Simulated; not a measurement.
**ClH3O3SW: inputs that go wrong**

Aim: try 4 inputs for ClH3O3SW as typed, read how each ends, and find what has to change.

Method: the settings change from run to run; program: unnamed code, Gaussian basis.

**1. The molecule**

An earlier PBE0-D4 in a triple-zeta def2 set relaxation fixed the geometry. W takes a core potential in def2 sets; no spin-orbit term is included.

SMILES `[OH][W]([OH])([OH])(=[S])[Cl]`, 9 atoms, charge 0, spin multiplicity 1.

Atoms are counted from 1 here; the program's logs count them from 0.

Bond lengths: O1–W2 1.878 Å, O1–H7 0.961 Å, W2–O3 1.878 Å, W2–O4 1.866 Å, W2–S5 2.110 Å, W2–Cl6 2.409 Å, O3–H8 0.961 Å, O4–H9 0.960 Å. Angles: W2–O1–H7 122.5°, O1–W2–O3 147.2°, O1–W2–O4 91.3°, O1–W2–S5 105.2°, O1–W2–Cl6 80.2°, O3–W2–O4 91.3°, O3–W2–S5 105.2°, O3–W2–Cl6 80.2°, O4–W2–S5 106.9°, O4–W2–Cl6 147.6°, S5–W2–Cl6 105.5°, W2–O3–H8 122.5°, W2–O4–H9 126.3°.

**2. Try 1**

File in.yaml:

```yaml
crystal:
  periodic: [false, false, false]
  atoms:
    - {symbol: O, position_ang: [1.840367, 0.108841, 0.024990]}
    - {symbol: W, position_ang: [-0.030254, 0.110283, -0.145511]}
    - {symbol: O, position_ang: [-1.681041, -0.433067, 0.567000]}
    - {symbol: O, position_ang: [0.027372, -1.382275, -1.263645]}
    - {symbol: S, position_ang: [-0.473938, 1.773693, -1.365998]}
    - {symbol: Cl, position_ang: [0.178587, 0.988354, 2.088548]}
    - {symbol: H, position_ang: [2.285774, 0.413788, 0.819589]}
    - {symbol: H, position_ang: [-1.942449, -0.237921, 1.470502]}
    - {symbol: H, position_ang: [-0.115917, -1.387894, -2.212674]}
basis:
  gaussian: {orbitals: def2-TZVPP, fitting: {mean_field: cc-pVTZ-jkfit}}
hamiltonian: {xc: {name: PBE-QIDH}, pseudopotentials: {relativity: none}}
output: {forces: true}
```

The run is started by

```console
$ dft run in.yaml --threads 4 --pin off --events-out ev --progress --plain --max-ram 11315MiB
```

The program printed:

```text
Functional definition: PBE-QIDH
  name "PBE-QIDH"
  cite "Brémond, Sancho-García, Pérez-Jiménez & Adamo, J. Chem. Phys. 141, 031101 (2014) doi:10.1063/1.4890314"
  cite "Perdew, Burke & Ernzerhof, Phys. Rev. Lett. 77, 3865 (1996) doi:10.1103/PhysRevLett.77.3865"
  parameter a = 3^(-1/3)
  parameter c = 1/3
  exchange = (1 - a)*pbe_x + a*exact_x
  correlation = (1 - c)*pbe_c + c*(mp2_os + mp2_ss)
Error: <dir> the basis set cc-pVTZ-JKFIT has no functions for W
```

It took 0.1 s on 4 threads of Intel Xeon Platinum 8488C, shared host.

What is wrong: The program refused the input. The fitting set named has no entry for an element of this molecule. Cure: leave the fitting key out, or name a set that covers all elements and suits the basis.

**3. Try 2**

File in.yaml:

```yaml
crystal:
  periodic: [false, false, false]
  atoms:
    - {symbol: O, position_ang: [1.242377, 0.079685, 0.022159]}
    - {symbol: W, position_ang: [-0.010451, 0.077058, -0.072770]}
    - {symbol: O, position_ang: [-1.210967, -0.320681, 0.348083]}
    - {symbol: O, position_ang: [-0.012080, -0.831768, -0.782595]}
    - {symbol: S, position_ang: [-0.358061, 1.213531, -0.813159]}
    - {symbol: Cl, position_ang: [0.181160, 0.717225, 1.465729]}
    - {symbol: H, position_ang: [1.595354, 0.241245, 0.554115]}
    - {symbol: H, position_ang: [-1.377461, -0.120859, 1.026255]}
    - {symbol: H, position_ang: [-0.108702, -0.941868, -1.296133]}
basis:
  gaussian: {orbitals: def2-SVP, final_grid: {core_spheres: 8, valence_spheres: 7, degree: 23}}
hamiltonian: {xc: {name: PBE}, dispersion: d3bjatm}
output: {forces: true}
```

The command is unchanged.

The program printed, cut to the lines that bear on the results:

```text
Functional definition: PBE
  name "PBE"
  cite "Perdew, Burke & Ernzerhof, Phys. Rev. Lett. 77, 3865 (1996) doi:10.1103/PhysRevLett.77.3865"
  parent pbe
[...]
1310 factors; their error is unknown
[...]
mean field -31209.93428183 eV, -1146.9439300038 hartree, gradient 1.7e-5 eV, S^2 0.000000; 0 other end points of the search recorded, 0 dependent functions left out
[...]
reference -31209.93434375 eV, -1146.9439322796 hartree; 37, 37 occupied and 88, 88 virtual orbitals, 1310 factors
Total energy: -31210.27410066 eV, -1146.9564181157 hartree
Atom 0 at     1.242377     0.079685     0.022159 Å, force    81.818073   -11.591519   -30.497559 eV/Å
Atom 1 at    -0.010451     0.077058    -0.072770 Å, force   -12.041891    39.917038    73.441731 eV/Å
Atom 2 at    -1.210967    -0.320681     0.348083 Å, force   -65.775263   -31.450742     4.788092 eV/Å
Atom 3 at    -0.012080    -0.831768    -0.782595 Å, force    24.636241  -107.090139    23.472518 eV/Å
Atom 4 at    -0.358061     1.213531    -0.813159 Å, force   -29.929730   101.526364   -67.019422 eV/Å
Atom 5 at     0.181160     0.717225     1.465729 Å, force     3.912643    20.115946    54.893901 eV/Å
Atom 6 at     1.595354     0.241245     0.554115 Å, force    32.484840    11.597643    40.926566 eV/Å
Atom 7 at    -1.377461    -0.120859     1.026255 Å, force   -10.870371     6.465437    28.787135 eV/Å
Atom 8 at    -0.108702    -0.941868    -1.296133 Å, force   -24.234542   -29.490028  -128.792960 eV/Å
Dipole moment:     0.297324    -1.076009    -0.008033 e Å
```

It took 1.2 s on 4 threads of Intel Xeon Platinum 8488C, shared host.

Diagnosis: The run converged, but a converged run isn't a right one. The geometry is squeezed well below its size. The shortest distance is 0.53 Å (O4–H9), against 0.96 Å in the relaxed molecule. Its coordinates are also moved off the relaxed structure (shortest distance 0.53 Å, against 0.96 Å), and have to be restored too. Its energy is no property of the relaxed molecule. Cure: use the relaxed coordinates.

**4. Try 3**

File in.yaml:

```yaml
crystal:
  periodic: [false, false, false]
  atoms:
    - {symbol: Xx, position_ang: [1.840367, 0.108841, 0.024990]}
    - {symbol: W, position_ang: [-0.030254, 0.110283, -0.145511]}
    - {symbol: O, position_ang: [-1.681041, -0.433067, 0.567000]}
    - {symbol: O, position_ang: [0.027372, -1.382275, -1.263645]}
    - {symbol: S, position_ang: [-0.473938, 1.773693, -1.365998]}
    - {symbol: Cl, position_ang: [0.178587, 0.988354, 2.088548]}
    - {symbol: H, position_ang: [2.285774, 0.413788, 0.819589]}
    - {symbol: H, position_ang: [-1.942449, -0.237921, 1.470502]}
    - {symbol: H, position_ang: [-0.115917, -1.387894, -2.212674]}
basis:
  gaussian: {orbitals: def2-SVP}
magnetization: {spin_polarized: true, initial_magnetization: 0}
hamiltonian: {xc: {name: B2PLYP}}
output: {forces: true}
```

The command is unchanged.

The program printed:

```text
Error: YAML parse error: error: line 4 column 16: `Xx` is not an element symbol (H … Og, case-exact)
 --> <input>:4:16
  |
2 |   periodic: [false, false, false]
3 |   atoms:
4 |     - {symbol: Xx, position_ang: [1.840367, 0.108841, 0.024990]}
  |                ^ `Xx` is not an element symbol (H … Og, case-exact)
5 |     - {symbol: W, position_ang: [-0.030254, 0.110283, -0.145511]}
6 |     - {symbol: O, position_ang: [-1.681041, -0.433067, 0.567000]}
  |
```

Run time: 0.05 s. Hardware: 4 threads of Intel Xeon Platinum 8488C, shared host.

What is wrong: The program refused the input. An element symbol is wrong. Cure: correct the symbol.

**5. Try 4**

File in.yaml:

```yaml
crystal:
  periodic: [false, false, false]
  atoms:
    - {symbol: O, position_ang: [1.856936, 0.117821, 0.002665]}
    - {symbol: Xx, position_ang: [-0.047389, 0.195784, -0.159507]}
    - {symbol: O, position_ang: [-1.721453, -0.409901, 0.597483]}
    - {symbol: O, position_ang: [0.038522, -1.376239, -1.291668]}
    - {symbol: S, position_ang: [-0.451937, 1.760349, -1.322394]}
    - {symbol: Cl, position_ang: [0.143892, 1.013463, 2.087200]}
    - {symbol: H, position_ang: [2.282858, 0.415003, 0.803694]}
    - {symbol: H, position_ang: [-1.919544, -0.240200, 1.465102]}
    - {symbol: H, position_ang: [-0.070001, -1.375939, -2.203430]}
basis:
  gaussian: {orbitals: def2-SVP}
hamiltonian: {xc: {name: BLYP}}
output: {forces: true}
```

The command is unchanged.

The program printed:

```text
Error: YAML parse error: error: line 5 column 16: `Xx` is not an element symbol (H … Og, case-exact)
 --> <input>:5:16
  |
3 |   atoms:
4 |     - {symbol: O, position_ang: [1.856936, 0.117821, 0.002665]}
5 |     - {symbol: Xx, position_ang: [-0.047389, 0.195784, -0.159507]}
  |                ^ `Xx` is not an element symbol (H … Og, case-exact)
6 |     - {symbol: O, position_ang: [-1.721453, -0.409901, 0.597483]}
7 |     - {symbol: O, position_ang: [0.038522, -1.376239, -1.291668]}
  |
```

Run time: 0.05 s. Hardware: 4 threads of Intel Xeon Platinum 8488C, shared host.

What is wrong: Refused before any calculation. An element symbol is wrong. Its coordinates are also moved off the relaxed structure (shortest distance 0.91 Å, against 0.96 Å), and have to be restored too. Fix: correct the symbol.

**6. Summary**

```tsv
try	level	ended	cause	time
1	PBE-QIDH/def2-TZVPP	refused	the fitting set named has no entry for an element of this molecule	0.1 s
2	PBE/def2-SVP	converged	the geometry is squeezed well below its size	1.2 s
3	B2PLYP/def2-SVP	refused	an element symbol is wrong	0.05 s
4	BLYP/def2-SVP	refused	an element symbol is wrong	0.05 s
```

**Reading.** 3 refused, 1 converged. A refusal costs next to no computing time. The dangerous case is the input that converges on a wrong geometry, charge, spin, basis or grid: often only a look at the input shows it.
